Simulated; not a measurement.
# C4H5F3: single points with varied inputs, part 2 of 2

Gaussian basis; the settings change from run to run. Earlier steps stand in the parts before.

### Step 7. PBEsol/def2-mTZVP

Options: coordinates scaled by 0.92, finite nuclei.

Contents of in.yaml:

```yaml
crystal:
  periodic: [false, false, false]
  atoms:
    - {symbol: C, position_ang: [-0.216242, -1.802108, -0.034233]}
    - {symbol: C, position_ang: [-0.319448, -0.469503, 0.251609]}
    - {symbol: C, position_ang: [0.348540, 0.404662, -0.271318]}
    - {symbol: C, position_ang: [0.225454, 1.733156, 0.033521]}
    - {symbol: F, position_ang: [1.292057, 2.197452, 0.453155]}
    - {symbol: F, position_ang: [-0.074529, 2.396442, -0.966143]}
    - {symbol: F, position_ang: [-0.629963, 1.957745, 0.888697]}
    - {symbol: H, position_ang: [0.480933, -1.982605, -0.733009]}
    - {symbol: H, position_ang: [-1.097647, -2.162596, -0.360439]}
    - {symbol: H, position_ang: [0.017876, -2.323843, 0.794159]}
    - {symbol: H, position_ang: [-0.994391, -0.205236, 0.940356]}
    - {symbol: H, position_ang: [1.038200, 0.205467, -0.965168]}
basis:
  gaussian: {orbitals: def2-mTZVP, nuclear_model: gaussian}
hamiltonian: {xc: {name: PBEsol}}
```

Launch:

```sh
dft run in.yaml --threads 4 --pin off --events-out ev --progress --plain --max-ram 11315MiB
```

The program printed:

```text
Functional definition: PBEsol
  name "PBEsol"
  cite "Perdew et al., Phys. Rev. Lett. 100, 136406 (2008) doi:10.1103/PhysRevLett.100.136406"
  cite "Perdew, Burke & Ernzerhof, Phys. Rev. Lett. 77, 3865 (1996) doi:10.1103/PhysRevLett.77.3865"
  parent pbesol
  exchange = pbesol_x
  correlation = pbesol_c
1385 factors; their error is unknown
mean field evaluation 1: about -12310.5301 eV, gradient 8.7e1 eV
mean field evaluation 2: about -12295.4494 eV, gradient 1.1e2 eV
mean field evaluation 4: about -12325.6952 eV, gradient 1.4e1 eV
mean field evaluation 8: about -12326.0989 eV, gradient 2.0e-1 eV
mean field evaluation 16: about -12326.0439 eV, gradient 2.8e-4 eV
mean field -12326.04388660 eV, -452.9737579400 hartree, gradient 2.9e-5 eV, S^2 0.000000; 0 other end points of the search recorded, 0 dependent functions left out
reference -12326.04392230 eV, -452.9737592517 hartree; 28, 28 occupied and 120, 120 virtual orbitals, 1385 factors
Total energy: -12326.04392230 eV, -452.9737592517 hartree
```

Wall time 1.3 s (4 threads of Arm Neoverse V2, shared host).

### Step 8. r2SCAN50/cc-pVDZ

Options: multiplicity 3, coordinates scaled by 0.96.

Contents of in.yaml:

```yaml
crystal:
  periodic: [false, false, false]
  atoms:
    - {symbol: C, position_ang: [-0.225643, -1.880461, -0.035722]}
    - {symbol: C, position_ang: [-0.333338, -0.489916, 0.262548]}
    - {symbol: C, position_ang: [0.363694, 0.422256, -0.283115]}
    - {symbol: C, position_ang: [0.235256, 1.808510, 0.034979]}
    - {symbol: F, position_ang: [1.348233, 2.292993, 0.472858]}
    - {symbol: F, position_ang: [-0.077769, 2.500635, -1.008149]}
    - {symbol: F, position_ang: [-0.657353, 2.042864, 0.927336]}
    - {symbol: H, position_ang: [0.501843, -2.068806, -0.764879]}
    - {symbol: H, position_ang: [-1.145371, -2.256622, -0.376110]}
    - {symbol: H, position_ang: [0.018653, -2.424879, 0.828687]}
    - {symbol: H, position_ang: [-1.037625, -0.214159, 0.981241]}
    - {symbol: H, position_ang: [1.083339, 0.214400, -1.007132]}
basis:
  gaussian: {orbitals: cc-pVDZ}
magnetization: {spin_polarized: true, initial_magnetization: 2}
hamiltonian: {xc: {name: r2SCAN50}}
output: {forces: true}
```

Launched as before.

The program printed (excerpt; [...] marks lines left out):

```text
Functional definition: r2SCAN50
  name "r2SCAN50"
  cite "Bursch, Neugebauer, Ehlert & Grimme, J. Chem. Phys. 156, 134105 (2022) doi:10.1063/5.0086040"
  cite "Furness, Kaplan, Ning, Perdew & Sun, J. Phys. Chem. Lett. 11, 8208 (2020) doi:10.1021/acs.jpclett.0c02405"
  cite "Furness, Kaplan, Ning, Perdew & Sun, J. Phys. Chem. Lett. 11, 9248 (2020) doi:10.1021/acs.jpclett.0c03077"
  parent r2scan
[...]
1125 factors; integrals over basis functions are off by at most 8.6e-4 eV
[...]
mean field -12366.93349892 eV, -454.4764234766 hartree, gradient 4.5e-5 eV, S^2 2.011164; 0 other end points of the search recorded, 0 dependent functions left out
[...]
reference -12366.93350376 eV, -454.4764236547 hartree; 29, 27 occupied and 94, 96 virtual orbitals, 1125 factors
Total energy: -12366.93350376 eV, -454.4764236547 hartree
[...]
Atom 2 at     0.363694     0.422256    -0.283115 Å, force     7.286512     9.362830    -5.731023 eV/Å
Atom 3 at     0.235256     1.808510     0.034979 Å, force     0.363348    -0.791859    -0.462730 eV/Å
Atom 4 at     1.348233     2.292993     0.472858 Å, force     2.429291     1.167032     0.962495 eV/Å
Atom 5 at    -0.077769     2.500635    -1.008149 Å, force    -0.673550     1.618401    -2.260852 eV/Å
Atom 6 at    -0.657353     2.042864     0.927336 Å, force    -1.923495     0.314634     1.896513 eV/Å
Atom 7 at     0.501843    -2.068806    -0.764879 Å, force     1.228215    -0.435617    -1.247492 eV/Å
Atom 8 at    -1.145371    -2.256622    -0.376110 Å, force    -1.581068    -0.904050    -0.634750 eV/Å
Atom 9 at     0.018653    -2.424879     0.828687 Å, force     0.433586    -1.195424     1.450222 eV/Å
Atom 10 at    -1.037625    -0.214159     0.981241 Å, force    -1.170716     0.307728     1.173584 eV/Å
Atom 11 at     1.083339     0.214400    -1.007132 Å, force     1.242118    -0.201888    -1.227739 eV/Å
Dipole moment:    -0.005392    -0.503976    -0.065317 e Å
```

Wall time 4.9 s (4 threads of Arm Neoverse V2, shared host).

Largest force 13.762 eV/Å, dipole 2.44 D, ⟨S²⟩ 2.011.

### Step 9. BLYP/STO-3G

This run has finite nuclei, D3(BJ) dispersion, high accuracy.

Contents of in.yaml:

```yaml
crystal:
  periodic: [false, false, false]
  atoms:
    - {symbol: C, position_ang: [-0.235045, -1.958813, -0.037210]}
    - {symbol: C, position_ang: [-0.347227, -0.510330, 0.273488]}
    - {symbol: C, position_ang: [0.378848, 0.439850, -0.294911]}
    - {symbol: C, position_ang: [0.245059, 1.883865, 0.036436]}
    - {symbol: F, position_ang: [1.404409, 2.388535, 0.492560]}
    - {symbol: F, position_ang: [-0.081010, 2.604828, -1.050156]}
    - {symbol: F, position_ang: [-0.684742, 2.127984, 0.965975]}
    - {symbol: H, position_ang: [0.522753, -2.155006, -0.796749]}
    - {symbol: H, position_ang: [-1.193095, -2.350648, -0.391781]}
    - {symbol: H, position_ang: [0.019431, -2.525916, 0.863216]}
    - {symbol: H, position_ang: [-1.080860, -0.223082, 1.022126]}
    - {symbol: H, position_ang: [1.128478, 0.223333, -1.049096]}
basis:
  gaussian: {orbitals: STO-3G, nuclear_model: gaussian}
hamiltonian: {xc: {name: BLYP}, dispersion: d3bj}
accuracy: high
```

The command is unchanged.

The program printed:

```text
Functional definition: BLYP
  name "BLYP"
  cite "Becke, Phys. Rev. A 38, 3098 (1988) doi:10.1103/PhysRevA.38.3098"
  cite "Lee, Yang & Parr, Phys. Rev. B 37, 785 (1988) doi:10.1103/PhysRevB.37.785"
  parameter beta = 0.0042
  parameter a = 0.04918
  parameter b = 0.132
  parameter c = 0.2533
  parameter d = 0.349
  exchange = b88_x(beta = beta)
  correlation = lyp_c(a = a, b = b, c = c, d = d)
869 factors; integrals over basis functions are off by at most 4.1e-8 eV
mean field evaluation 1: about -12202.3417 eV, gradient 2.5e1 eV
mean field evaluation 2: about -12201.1374 eV, gradient 3.4e1 eV
mean field evaluation 4: about -12204.0615 eV, gradient 2.1e0 eV
mean field evaluation 8: about -12203.9221 eV, gradient 6.6e-2 eV
mean field evaluation 16: about -12203.9221 eV, gradient 6.6e-6 eV
mean field -12203.92212598 eV, -448.4858660142 hartree, gradient 5.2e-8 eV, S^2 0.000000; 0 other end points of the search recorded, 0 dependent functions left out
reference -12203.92217028 eV, -448.4858676423 hartree; 28, 28 occupied and 12, 12 virtual orbitals, 869 factors
Total energy: -12204.37587505 eV, -448.5025409849 hartree
```

Run time: 1.2 s. Hardware: 4 threads of Arm Neoverse V2, shared host.

### Step 10. PBE-QIDH/aug-cc-pVTZ

Set apart from the defaults: atoms shaken by 0.03 Å.

Contents of in.yaml:

```yaml
crystal:
  periodic: [false, false, false]
  atoms:
    - {symbol: C, position_ang: [-0.240925, -1.959534, -0.044013]}
    - {symbol: C, position_ang: [-0.290837, -0.538147, 0.298343]}
    - {symbol: C, position_ang: [0.419270, 0.458113, -0.324951]}
    - {symbol: C, position_ang: [0.255470, 1.853551, 0.039509]}
    - {symbol: F, position_ang: [1.434415, 2.335074, 0.519747]}
    - {symbol: F, position_ang: [-0.060775, 2.626022, -1.059526]}
    - {symbol: F, position_ang: [-0.633328, 2.150145, 0.944397]}
    - {symbol: H, position_ang: [0.522330, -2.208615, -0.785855]}
    - {symbol: H, position_ang: [-1.217808, -2.377473, -0.415779]}
    - {symbol: H, position_ang: [0.000056, -2.543637, 0.907892]}
    - {symbol: H, position_ang: [-1.110537, -0.225901, 1.059014]}
    - {symbol: H, position_ang: [1.123797, 0.163054, -1.002343]}
basis:
  gaussian: {orbitals: aug-cc-pVTZ}
hamiltonian: {xc: {name: PBE-QIDH}}
output: {forces: true}
```

The command is unchanged.

The program printed (excerpt; [...] marks lines left out):

```text
Functional definition: PBE-QIDH
  name "PBE-QIDH"
  cite "Brémond, Sancho-García, Pérez-Jiménez & Adamo, J. Chem. Phys. 141, 031101 (2014) doi:10.1063/1.4890314"
  cite "Perdew, Burke & Ernzerhof, Phys. Rev. Lett. 77, 3865 (1996) doi:10.1103/PhysRevLett.77.3865"
[...]
2584 factors; integrals over basis functions are off by at most 7.8e-4 eV
[...]
mean field -12355.82447627 eV, -454.0681744243 hartree, gradient 2.7e-6 eV, S^2 0.000000; 0 other end points of the search recorded, 0 dependent functions left out
7 core orbitals not correlated: weight in the atoms' cores, before any rotation towards them, 1.000 or more for the frozen orbitals, at most 0.000 for the correlated occupied ones
reference -12355.82449556 eV, -454.0681751333 hartree; 21, 21 occupied and 409, 409 virtual orbitals, 2584 factors
second order -43.51812682 eV of doubles, -0.00000000 eV of singles
[...]
Atom 2 at     0.419270     0.458113    -0.324951 Å, force    -3.266989    -2.685294     3.018120 eV/Å
Atom 3 at     0.255470     1.853551     0.039509 Å, force     1.238581     2.102655    -0.984725 eV/Å
Atom 4 at     1.434415     2.335074     0.519747 Å, force    -0.430281    -0.059388    -0.477375 eV/Å
Atom 5 at    -0.060775     2.626022    -1.059526 Å, force     0.480398    -0.817762     0.931768 eV/Å
Atom 6 at    -0.633328     2.150145     0.944397 Å, force    -0.751466    -0.414670     0.478936 eV/Å
Atom 7 at     0.522330    -2.208615    -0.785855 Å, force    -0.118782     0.175287     0.165960 eV/Å
Atom 8 at    -1.217808    -2.377473    -0.415779 Å, force     0.891841     0.689176     0.453526 eV/Å
Atom 9 at     0.000056    -2.543637     0.907892 Å, force    -0.333877     0.623177    -1.321887 eV/Å
Atom 10 at    -1.110537    -0.225901     1.059014 Å, force     1.724939    -0.556586    -1.356493 eV/Å
Atom 11 at     1.123797     0.163054    -1.002343 Å, force     1.766185    -0.128111    -1.794588 eV/Å
Dipole moment:    -0.092754    -0.720234    -0.013323 e Å
```

Wall time 68 s (4 threads of Arm Neoverse V2, shared host); peak memory 2.7 GiB.

Largest force 5.195 eV/Å, dipole 3.49 D.

### Step 11. All runs side by side

```tsv
level	charge	multiplicity	geometry	functions	energy (eV)	time
revPBE/def2-SVPD	0	1	relaxed	189	-12368.314	1.4 s
B3LYP5/def2-TZVPP	0	1	relaxed	287	-12379.769	3 s
B2PLYP/def2-mTZVP	0	1	shaken	148	-12373.307	2.7 s
PBE0-DH/def2-TZVPD	-1	2	relaxed	313	-12379.492	3.7 min
HF/aug-cc-pVTZ	0	3	relaxed	437	-12319.781	7 s
PBEsol/def2-mTZVP	0	1	scaled	148	-12326.044	1.3 s
r2SCAN50/cc-pVDZ	0	3	scaled	123	-12366.934	4.9 s
BLYP/STO-3G	0	1	relaxed	40	-12204.376	1.2 s
PBE-QIDH/aug-cc-pVTZ	0	1	shaken	437	-12370.331	68 s
```

### Step 12. What came out

What follows sums up all 2 parts.

| quantity | value |
| --- | --- |
| runs | 9 |
| quickest | BLYP/STO-3G, 1.2 s |
| slowest | PBE0-DH/def2-TZVPD, 3.7 min |
| spread of total energies, same state and geometry | 175.4 eV |

What this shows: PBE0-DH/def2-TZVPD took 184 times as long as BLYP/STO-3G. The jobs differ in tasks and options as well as level. The totals spread over 175 eV; they can't be compared across methods or bases. At the PBE0-D4/def2-TZVP geometry and in the same state, the sound runs without point charges leave forces up to 1.28 eV/Å (revPBE/def2-SVPD), against 5.2 eV/Å where the atoms were moved.
